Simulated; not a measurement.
# CdTe: symmetry broken, then relaxed, part 2 of 3

This session takes CdTe and sets out to disturb the structure and relax it again.

DFT r2SCAN, scalar-relativistic, plane waves, PAW. Earlier steps stand in the parts before.

## (4) Single point of the disturbed structure

The COD entry's cell or inner coordinates are ideal or old and differ from later refinements, so a difference from it is no clean test against experiment.

Contents of input.yaml:

```yaml
crystal:
  lattice:
    - [-0.2182414422, 6.3468499796, -6.0085969561]
    - [6.3456074003, 6.2235026625, 0.094894125]
    - [6.9360459599, -0.6853326846, -6.4756881986]
  atoms:
    - { symbol: Cd, position: [0.0017618563, -0.0013460445, 0.4999213981] }
    - { symbol: Cd, position: [-0.0007167574, 0.4992518357, 0.5006624884] }
    - { symbol: Cd, position: [0.5000851172, -0.002596788, 0.5003116715] }
    - { symbol: Cd, position: [0.5003505931, 0.499199901, 0.5010634288] }
    - { symbol: Cd, position: [-0.000596509, 0.0012306544, 1.0002583371] }
    - { symbol: Cd, position: [-0.0014330849, 0.499010247, 1.0021999595] }
    - { symbol: Cd, position: [0.5005130927, 0.001969548, 0.9989067695] }
    - { symbol: Cd, position: [0.4992153443, 0.4974696121, 1.0019990153] }
    - { symbol: Te, position: [0.1262966089, 0.1278594969, 0.1232543617] }
    - { symbol: Te, position: [0.1248675177, 0.6266266661, 0.1233521668] }
    - { symbol: Te, position: [0.6260378672, 0.1251035397, 0.1225093065] }
    - { symbol: Te, position: [0.6252769006, 0.6255809892, 0.1252244292] }
    - { symbol: Te, position: [0.1224959074, 0.1269265431, 0.6247923106] }
    - { symbol: Te, position: [0.1238051261, 0.6256621433, 0.6254797484] }
    - { symbol: Te, position: [0.6244502792, 0.1244896879, 0.6255195854] }
    - { symbol: Te, position: [0.6275901407, 0.6235619682, 0.6245450232] }
basis:
  ecutwfc: 500
kpoints:
  mp_grid: { grid: [4, 4, 4] }
hamiltonian:
  xc: r2scan
scf:
  occupations: { method: gaussian, width: 0.05 }
output:
  forces: true
  stress: true
  eigenvalues: true
  write_density: true
  write_potential: true
  elf: true
  volumetric_format: npy
```

Launch:

```
> dft run input.yaml --threads 2 --pin off --max-ram 5120MiB --backend cpu --events-out ev --progress --plain --runs-dir out
```

What it wrote:

```text
Warning: RAYON_NUM_THREADS=2 ignored (pool sized by the plan → 2); use --threads N
Engine: dft, x86_64-unknown-linux-gnu
Pseudopotentials: kind: paw
Pseudopotential: Cd, paw, valence charge 20, recommended cutoff 500 eV (meta_gga), Cd.paw
Pseudopotential: Te, paw, valence charge 16, recommended cutoff 500 eV (meta_gga), Te.paw
Functional definition: r2SCAN
  parameter k0 = 0.174
  parameter k1 = 0.065
  parameter a1 = 4.9479
  exchange = r2scan_x(k0 = k0, k1 = k1, a1 = a1)
  correlation = r2scan_c
Crystal: 16 atoms, lattice volume = 559.265 Å³
Basis set: ecut = 500 eV, 14201 PW (Γ), exchange–correlation on 256×288×288 points (64 copies of the dense FFT grid, shifted against one another)
Bands: 173, of which v1, the nominal top of the filled ones, is band 144 counted from 1 (143 counted from 0)
Symmetry: 1 space group operations
Space group: P1 (ITA 1), of the structure as read, at distance tolerance 8.2e-5 Å
k-points: 36 of 64 (time reversal used)
Non-local potential: Cd, projectors of the file, l = 0: 3, l = 1: 2, l = 2: 2, l = 3: 1
Non-local potential: Te, projectors of the file, l = 0: 2, l = 1: 2, l = 2: 2, l = 3: 2
PAW form: soft (Blöchl's): semilocal exchange-correlation on the pseudo side does not see the compensation charge
PAW frozen core: Cd, regenerated for the run's functional (the file was generated under x = pbe(κ = 0.804, μ = 0.2195149727645171), c = pbe(β = 0.06672455060314922))
PAW frozen core: Te, regenerated for the run's functional (the file was generated under x = pbe(κ = 0.804, μ = 0.2195149727645171), c = pbe(β = 0.06672455060314922))
PAW one-centre angular grid: Cd, 590 points (default); XC on 160 Gauss nodes
PAW one-centre angular grid: Te, 590 points (default); XC on 160 Gauss nodes
Initial density: superposition of atomic densities (neutral atoms: chi_scale 0, normalization atom), corrected by the library's trained network
Initial wavefunctions: pseudopotential atomic-orbital guess
Functional: x = r2scan, c = r2scan; τ floored in thin density (d = 2e-4 eV/Å³)
SCF iter   1: F=—  HF=-122111.535433 eV  |F-HF|=—  |Δ(HF+E_count)|=         —  Δρ=4.47e-3  dr2=6.85e-2  dr2_τ=8.59e-2  ethr=1.77e-3  ⟨swp⟩=6.2  Hψ=22763  notcnv=0  defer=235
preconditioner: auto → Resta (q_TF=auto, 2.443 Å⁻¹)  ε∞=3.6  [insulator: Δε(μ)=0.945 eV  Ē_g=11.701 eV  σ=0.050 eV  W_gap=1.00  n_scr=138 (ndim 8)  ℏωp=18.8 eV  f_vac=0.196  D(μ)=0.00/eV (n_scr^D=0)  ε∞_Penn≈3.6]
SCF iter   2: F=—  HF=-122111.589965 eV  |F-HF|=—  |Δ(HF+E_count)|=   5.45e-2  Δρ=2.44e-3  dr2=1.71e-2  dr2_τ=3.01e-3  ethr=2.38e-5  ⟨swp⟩=2.0  Hψ=9977  notcnv=0  defer=823
SCF iter   3: F=—  HF=-122111.598181 eV  |F-HF|=—  |Δ(HF+E_count)|=   8.22e-3  Δρ=6.11e-4  dr2=2.07e-3  dr2_τ=6.88e-5  ethr=5.93e-6  ⟨swp⟩=3.0  Hψ=10499  notcnv=0  defer=823
SCF iter   4: F=—  HF=-122111.599000 eV  |F-HF|=—  |Δ(HF+E_count)|=   8.19e-4  Δρ=1.32e-4  dr2=1.56e-4  dr2_τ=5.66e-6  ethr=7.20e-7  ⟨swp⟩=2.0  Hψ=7997  notcnv=0  defer=823
SCF iter   5: F=—  HF=-122111.599051 eV  |F-HF|=—  |Δ(HF+E_count)|=   5.16e-5  Δρ=5.61e-5  dr2=2.16e-5  dr2_τ=7.21e-7  ethr=5.43e-8  ⟨swp⟩=2.0  Hψ=9437  notcnv=0  defer=823
SCF iter   6: F=—  HF=-122111.599006 eV  |F-HF|=—  |Δ(HF+E_count)|=   4.49e-5  Δρ=1.07e-5  dr2=9.68e-7  dr2_τ=1.92e-8  ethr=7.50e-9  ⟨swp⟩=2.0  Hψ=7997  notcnv=0  defer=823
```

It took 4.7 min on 2 threads of Oxide Virtual Turin-like (Zen 5), shared host.

Time ran out before the run ended; nothing from it is used below.

## (5) The reference cell

Reference values: F = -15264.1402 eV; pressure 0.03 GPa; largest force 0.000 eV/Å; gap on the mesh 1.17 eV. It was computed beforehand with the settings of the runs below.

## (6) Breaking the symmetry

All atoms moved at random, sigma 0.02 Å a component, cell strained at random, sigma 0.01. Displacements in the unstrained cell, with the mean shift removed:

```tsv
atom	ux (Å)	uy (Å)	uz (Å)
Cd1	0.003	0.025	0.020
Te2	-0.003	-0.025	-0.020
```

Strain (xx, yy, zz, yz, xz, xy; engineering shear): (-0.0163, -0.0088, 0.0103, 0.0117, -0.0112, 0.0163).

## (7) Single point of the disturbed structure

Contents of input.yaml:

```yaml
crystal:
  lattice:
    - [0.0083188919, 3.2681325004, 3.3307107609]
    - [3.2062097038, 0.0459133214, 3.2931163314]
    - [3.251306969, 3.2756353361, 0.0008160562]
  atoms:
    - { symbol: Cd, position: [0.0064063931, -0.0002476351, 0.0012001666] }
    - { symbol: Te, position: [0.7435936069, 0.7502476351, 0.7487998334] }
basis:
  ecutwfc: 500
kpoints:
  mp_grid: { grid: [8, 8, 8] }
hamiltonian:
  xc: r2scan
scf:
  occupations: { method: gaussian, width: 0.05 }
output:
  forces: true
  stress: true
  eigenvalues: true
```

Launch:

```
> dft run input.yaml --threads 2 --pin off --max-ram 5120MiB --backend cpu --events-out ev --progress --plain --runs-dir out
```

What it wrote, shortened:

```text
Warning: RAYON_NUM_THREADS=2 ignored (pool sized by the plan → 2); use --threads N
[...]
[... 4 set-up lines as earlier in the session ...]
[...]
Crystal: 2 atoms, lattice volume = 69.377 Å³
[...]
E sigma→0 (E₀):  -15264.122568 eV
Fermi energy:    7.575992 eV
[...]
--- Forces (eV/Å), atoms counted from 1 ---
  atom   1  Cd    -0.06582845    -0.12681612    -0.26811082
  atom   2  Te     0.06583066     0.12682025     0.26812021
[...]
--- Stress (GPa, compression-positive) ---
        0.967868      -1.161231      -0.177793
       -1.161231       0.842762      -0.444692
       -0.177793      -0.444692       0.486080
  P = ⅓ Tr σ = 0.7656 GPa (7.656 kbar)
--- Band table (eV; the first three rows and the last of 260) ---
[... band rows left out ...]
[...]
```

It took 37 s on 2 threads of Oxide Virtual Turin-like (Zen 5), shared host; peak memory 0.91 GiB.

[end of part 2 of 3]
